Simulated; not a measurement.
# Ionisation of Tb: one atom, several choices of relativity

How much does the choice of relativity matter for taking an electron from Tb? Both Tb ([Xe] 4f9 6s2) and Tb⁺ ([Xe] 4f9 6s1) are run for each choice.

The numbers are computed with a radial shooting solver on a logarithmic mesh, Libxc functionals (Kohn-Sham, PBE, spin-unpolarised, spherical densities), except any that are marked as measured or tabulated.

## (1) The system

| Item | Value |
| --- | --- |
| element | terbium (Z = 65) |
| charge | 0 |
| electrons | 65 |
| configuration | [Xe] 4f9 6s2 |
| ion | Tb⁺, [Xe] 4f9 6s1 |
| choices | non-relativistic; scalar-relativistic; Dirac, 2j+1 shares; Dirac, low j first; scalar-relativistic, finite nucleus; Dirac, 2j+1 shares, finite nucleus; Dirac, c × 3; Dirac, c × 0.75; Dirac, c × 5 |

## (2) non-relativistic: Tb

The run's settings:

```text
Z 65
configuration [Xe] 4f9 6s2 5d0 6p0
relativity non-relativistic
functional pbe,pbe
spin unpolarised
nucleus point
```

## (3) non-relativistic: Tb⁺

The run's settings:

```text
Z 65
configuration [Xe] 4f9 6s1
relativity non-relativistic
functional pbe,pbe
spin unpolarised
nucleus point
```

## (4) scalar-relativistic: Tb

The run's settings:

```text
Z 65
configuration [Xe] 4f9 6s2 5d0 6p0
relativity scalar-relativistic
functional pbe,pbe
spin unpolarised
nucleus point
c 137.035999084
```

## (5) scalar-relativistic: Tb⁺

The run's settings:

```text
Z 65
configuration [Xe] 4f9 6s1
relativity scalar-relativistic
functional pbe,pbe
spin unpolarised
nucleus point
c 137.035999084
```

## (6) Dirac, 2j+1 shares: Tb

The run's settings:

```text
Z 65
configuration [Xe] 4f9 6s2 5d0 6p0
relativity Dirac
functional pbe,pbe
spin unpolarised
j_filling average
nucleus point
c 137.035999084
```

## (7) Dirac, 2j+1 shares: Tb⁺

Changes since step 6:

```diff
@@ -1,3 +1,3 @@
 Z 65
-configuration [Xe] 4f9 6s2 5d0 6p0
+configuration [Xe] 4f9 6s1
 relativity Dirac
```

## (8) Dirac, low j first: Tb

The run's settings:

```text
Z 65
configuration [Xe] 4f9 6s2 5d0 6p0
relativity Dirac
functional pbe,pbe
spin unpolarised
j_filling energy
nucleus point
c 137.035999084
```

## (9) Dirac, low j first: Tb⁺

Changes since step 8:

```diff
@@ -1,3 +1,3 @@
 Z 65
-configuration [Xe] 4f9 6s2 5d0 6p0
+configuration [Xe] 4f9 6s1
 relativity Dirac
```

## (10) scalar-relativistic, finite nucleus: Tb

The run's settings:

```text
Z 65
configuration [Xe] 4f9 6s2 5d0 6p0
relativity scalar-relativistic
functional pbe,pbe
spin unpolarised
nucleus finite rms 5.06 fm
c 137.035999084
```

## (11) scalar-relativistic, finite nucleus: Tb⁺

The run's settings:

```text
Z 65
configuration [Xe] 4f9 6s1
relativity scalar-relativistic
functional pbe,pbe
spin unpolarised
nucleus finite rms 5.06 fm
c 137.035999084
```

## (12) Dirac, 2j+1 shares, finite nucleus: Tb

The run's settings:

```text
Z 65
configuration [Xe] 4f9 6s2 5d0 6p0
relativity Dirac
functional pbe,pbe
spin unpolarised
j_filling average
nucleus finite rms 5.06 fm
c 137.035999084
```

## (13) Dirac, 2j+1 shares, finite nucleus: Tb⁺

Changes since step 12:

```diff
@@ -1,3 +1,3 @@
 Z 65
-configuration [Xe] 4f9 6s2 5d0 6p0
+configuration [Xe] 4f9 6s1
 relativity Dirac
```

## (14) Dirac, c × 3: Tb

The run's settings:

```text
Z 65
configuration [Xe] 4f9 6s2 5d0 6p0
relativity Dirac
functional pbe,pbe
spin unpolarised
j_filling average
nucleus point
c 411.108
```

## (15) Dirac, c × 3: Tb⁺

The run's settings:

```text
Z 65
configuration [Xe] 4f9 6s1
relativity Dirac
functional pbe,pbe
spin unpolarised
j_filling average
nucleus point
c 411.108
```

## (16) Dirac, c × 0.75: Tb

The run's settings:

```text
Z 65
configuration [Xe] 4f9 6s2 5d0 6p0
relativity Dirac
functional pbe,pbe
spin unpolarised
j_filling average
nucleus point
c 102.777
```

## (17) Dirac, c × 0.75: Tb⁺

The run's settings:

```text
Z 65
configuration [Xe] 4f9 6s1
relativity Dirac
functional pbe,pbe
spin unpolarised
j_filling average
nucleus point
c 102.777
```

## (18) Dirac, c × 5: Tb

The run's settings:

```text
Z 65
configuration [Xe] 4f9 6s2 5d0 6p0
relativity Dirac
functional pbe,pbe
spin unpolarised
j_filling average
nucleus point
c 685.18
```

## (19) Dirac, c × 5: Tb⁺

The run's settings:

```text
Z 65
configuration [Xe] 4f9 6s1
relativity Dirac
functional pbe,pbe
spin unpolarised
j_filling average
nucleus point
c 685.18
```

What does the calculation give? Wanted: for each run, relativity; E(Tb); Δ-SCF; −ε(HOMO); <r> HOMO; error.

**Answer**, as computed:

| relativity | E(Tb) (hartree) | Δ-SCF (eV) | −ε(HOMO) (eV) | <r> HOMO (bohr) | error (eV) |
| --- | --- | --- | --- | --- | --- |
| non-relativistic | -11229.6001 | 5.771 | 3.465 | 4.439 | -0.09 |
| scalar-relativistic | -11708.9410 | 6.164 | 3.031 | 0.9103 | +0.30 |
| Dirac, 2j+1 shares | -11718.8709 | 6.166 | 2.683 | 0.9213 | +0.30 |
| Dirac, low j first | -11718.9325 | 6.163 | 2.546 | 0.9251 | +0.30 |
| scalar-relativistic, finite nucleus | -11708.0182 | 6.163 | 3.033 | 0.9103 | +0.30 |
| Dirac, 2j+1 shares, finite nucleus | -11717.9423 | 6.165 | 2.685 | 0.9212 | +0.30 |
| Dirac, c × 3 | -11278.6218 | 5.806 | 3.485 | 4.413 | -0.06 |
| Dirac, c × 0.75 | -12199.1516 | 6.702 | 0.123 | 1.020 | +0.84 |
| Dirac, c × 5 | -11247.1152 | 5.784 | 3.472 | 4.430 | -0.08 |

What this shows: The NIST Atomic Spectra Database lists 5.864 eV (measured). The smallest miss is that of non-relativistic (-0.09 eV), the largest that of Dirac, 2j+1 shares (+0.30 eV). A non-relativistic run comes nearest only by cancelling errors. Runs with a scaled speed of light are not ranked. The ionisation energies span 0.93 eV, the total energies of Tb 26383 eV (scaled speeds of light included): most of the change in the total cancels in the difference. From the non-relativistic level to Dirac, 2j+1 shares, finite nucleus the 1s level goes from -48623 to -51795 eV and the ionisation energy moves by +0.39 eV. Levels marked c × scale the speed of light and are no model of nature. Spin polarisation and multiplet splitting of open shells are left out at every level. The highest level changes shell from one choice to another, so −ε(HOMO) and Δ-SCF need not concern the same electron.

**Sources of the measured values.**

NIST Atomic Spectra Database reports: ionisation energy of Tb 5.8638 ± 0.0006 eV.

Cost: 18 timed runs behind this needed 0.09 to 0.34 s of wall time each (median 0.14 s), on one thread (processor not recorded).
